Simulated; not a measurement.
**Nudged elastic band run: InSi8O16**

Input:

```yaml
crystal:
  lattice:
    - [-4.9727, -4.9727, 0.0]
    - [4.9727, -4.9727, 0.0]
    - [0.0, 0.0, 6.9257]
  atoms:
    - { symbol: Si, position: [0.21877815, 0.50307908, 0.04743405] }
    - { symbol: Si, position: [-0.01905329, 0.17802404, 0.25876983] }
    - { symbol: Si, position: [0.7916463, 0.51624787, 0.48664991] }
    - { symbol: Si, position: [0.02793174, 0.75694121, 0.76142188] }
    - { symbol: O, position: [0.34894752, 0.58600241, 0.21789428] }
    - { symbol: O, position: [0.85665749, 0.30734399, 0.40782776] }
    - { symbol: O, position: [0.63166441, 0.48917428, 0.65210538] }
    - { symbol: O, position: [0.06187859, 0.65488844, 0.96968331] }
    - { symbol: O, position: [0.97888033, 0.61447951, 0.58208019] }
    - { symbol: O, position: [0.71155731, 0.64224207, 0.31097675] }
    - { symbol: O, position: [0.1171406, 0.31642041, 0.13533681] }
    - { symbol: O, position: [0.33626157, 0.4370317, 0.85750125] }
    - { symbol: Si, position: [0.70230067, -0.01154071, -0.04611263] }
    - { symbol: Si, position: [0.51275169, 0.74550039, 0.25091057] }
    - { symbol: Si, position: [0.27972221, 0.01440589, 0.52419228] }
    - { symbol: Si, position: [0.4906179, 0.32339296, 0.72747814] }
    - { symbol: O, position: [0.83247746, 0.06192179, 0.12937334] }
    - { symbol: O, position: [0.45045484, 0.8902148, 0.41691567] }
    - { symbol: O, position: [0.22359768, 0.86390093, 0.70259207] }
    - { symbol: O, position: [0.58603869, 0.16412829, 0.86390095] }
    - { symbol: O, position: [0.40267559, 0.21719702, 0.54083195], spin: 0.05 }
    - { symbol: O, position: [0.11105003, 0.01726811, 0.35842067] }
    - { symbol: O, position: [0.5493874, 0.83993288, 0.03965168] }
    - { symbol: O, position: [0.83883658, 0.89140939, 0.78934269] }
    - { symbol: In, position: [0.01453655, 0.23801776, 0.74840314], spin: 0.13 }
magnetization:
  spin_polarized: true
basis:
  ecutwfc: 420.0
kpoints:
  mp_grid: { grid: [2, 2, 2] }
hamiltonian:
  xc: pbesol
  pseudopotentials: { kind: paw, paw: { folder: soft_1 } }
scf:
  occupations: { method: gaussian, width: 0.05 }
  lower_state_search: "off"
neb:
  images: 5
  f_tol: 0.03
  initial_path: linear
  max_iterations: 47
  final_atoms:
    - { symbol: Si, position: [0.17676922, 0.49046689, -0.02208443] }
    - { symbol: Si, position: [-0.0030833, 0.21834972, 0.29770706] }
    - { symbol: Si, position: [0.75461148, 0.51234714, 0.50102904] }
    - { symbol: Si, position: [-0.0157851, 0.79132164, 0.73665816] }
    - { symbol: O, position: [0.33639588, 0.58595151, 0.11385187] }
    - { symbol: O, position: [0.91342862, 0.34775562, 0.46854864] }
    - { symbol: O, position: [0.60940717, 0.45059011, 0.666853] }
    - { symbol: O, position: [0.01115836, 0.63159663, 0.90234722] }
    - { symbol: O, position: [0.85840303, 0.71086962, 0.56103342] }
    - { symbol: O, position: [0.66055886, 0.54930291, 0.28964671] }
    - { symbol: O, position: [0.06288699, 0.33677692, 0.10845157] }
    - { symbol: O, position: [0.28270133, 0.40212555, 0.79132173] }
    - { symbol: Si, position: [0.74335526, 0.02770223, 0.01107826] }
    - { symbol: Si, position: [0.5120485, 0.70221442, 0.20380853] }
    - { symbol: Si, position: [0.32225268, -0.01935279, 0.50881123] }
    - { symbol: Si, position: [0.4856796, 0.27962487, 0.77428777] }
    - { symbol: O, position: [0.84536124, 0.06153897, 0.21937322] }
    - { symbol: O, position: [0.43874668, 0.83277223, 0.37906752] }
    - { symbol: O, position: [0.19317846, 0.85608081, 0.65774318] }
    - { symbol: O, position: [0.63648055, 0.22346698, 0.95238061] }
    - { symbol: O, position: [0.48274202, 0.11096682, 0.60858799] }
    - { symbol: O, position: [0.18369673, 0.11663057, 0.38523149] }
    - { symbol: O, position: [0.60881807, 0.83865992, 0.03900495] }
    - { symbol: O, position: [0.88593627, 0.97867824, 0.83181339] }
    - { symbol: In, position: [0.26179387, 0.0138035, 0.99866093] }
  order_check: true
```

Command:

```bash
$ dft run input.yaml --threads 4 --pin off --max-ram 10240MiB --backend cpu --events-out ev --progress --plain --runs-dir out
```

Output, in part (warnings, iteration lines):

```
NEB end point (image 0): max|allowed force component| = 1.461e-2 eV/Å (the criterion of neb.relax_end_points is 1.000e-2)
NEB end point (image 6): max|allowed force component| = 1.456e-2 eV/Å (the criterion of neb.relax_end_points is 1.000e-2)
NEB iter   1: max|band force component| = 2.218e0 eV/Å  barrier→ = 2.5296 eV  barrier← = 2.5297 eV  Δτ_max = 0.1943 Å  (156 SCF iters)
NEB iter   2: max|band force component| = 1.411e0 eV/Å  barrier→ = 1.9004 eV  barrier← = 1.9005 eV  Δτ_max = 0.1923 Å  (50 SCF iters)
NEB iter   3: max|band force component| = 5.988e-1 eV/Å  barrier→ = 1.2548 eV  barrier← = 1.2549 eV  Δτ_max = 0.1435 Å  (53 SCF iters)
NEB iter   4: max|band force component| = 6.451e-1 eV/Å  barrier→ = 1.0438 eV  barrier← = 1.0439 eV  Δτ_max = 0.0746 Å  (50 SCF iters)
NEB iter   5: max|band force component| = 5.401e-1 eV/Å  barrier→ = 0.9049 eV  barrier← = 0.9050 eV  Δτ_max = 0.0748 Å  (48 SCF iters)
NEB iter   6: max|band force component| = 3.791e-1 eV/Å  barrier→ = 0.7535 eV  barrier← = 0.7536 eV  CI = image 3  Δτ_max = 0.0744 Å  (47 SCF iters)
NEB iter   7: max|band force component| = 3.050e-1 eV/Å  barrier→ = 0.6842 eV  barrier← = 0.6843 eV  CI = image 3  Δτ_max = 0.0738 Å  (46 SCF iters)
NEB iter   8: max|band force component| = 2.740e-1 eV/Å  barrier→ = 0.6415 eV  barrier← = 0.6416 eV  CI = image 3  Δτ_max = 0.0743 Å  (44 SCF iters)
[... lines left out ...]
```

The run converged. The band force fell under the threshold earlier too, but the program's further tests of the path sent the band on. By the program's own check the climbing image is of a kind that is not told: the force calls were inconclusive, a negative curvature could not be distinguished from the path's own, the only one lies far off the path, or fixed occupations may fill a level only in part (lowest curvatures found: -0.69 and 0.01 eV/Å²). Limits of this set-up: coarse k mesh, PAW files made for another functional, a small cell, in which the defect meets its images, a typed lattice constant that wasn't relaxed here.

Final band (atoms are numbered from 1 in the order of the input):

```
image  path coordinate (Å)  energy (eV)  Si15–In25 (Å)  Si16–In25 (Å)
    0                 0.00         0.00           2.89           3.40
    1                 0.98         0.05           2.94           3.38
    2                 1.95         0.23           3.09           3.24
    3                 2.93         0.54           3.03           3.03
    4                 4.30         0.16           3.25           2.91
    5                 5.68         0.07           3.35           2.92
    6                 7.06         0.00           3.43           2.90
```

The run took 24 min on 4 threads of Arm Neoverse V2 (shared host), peak memory 3.6 GiB.
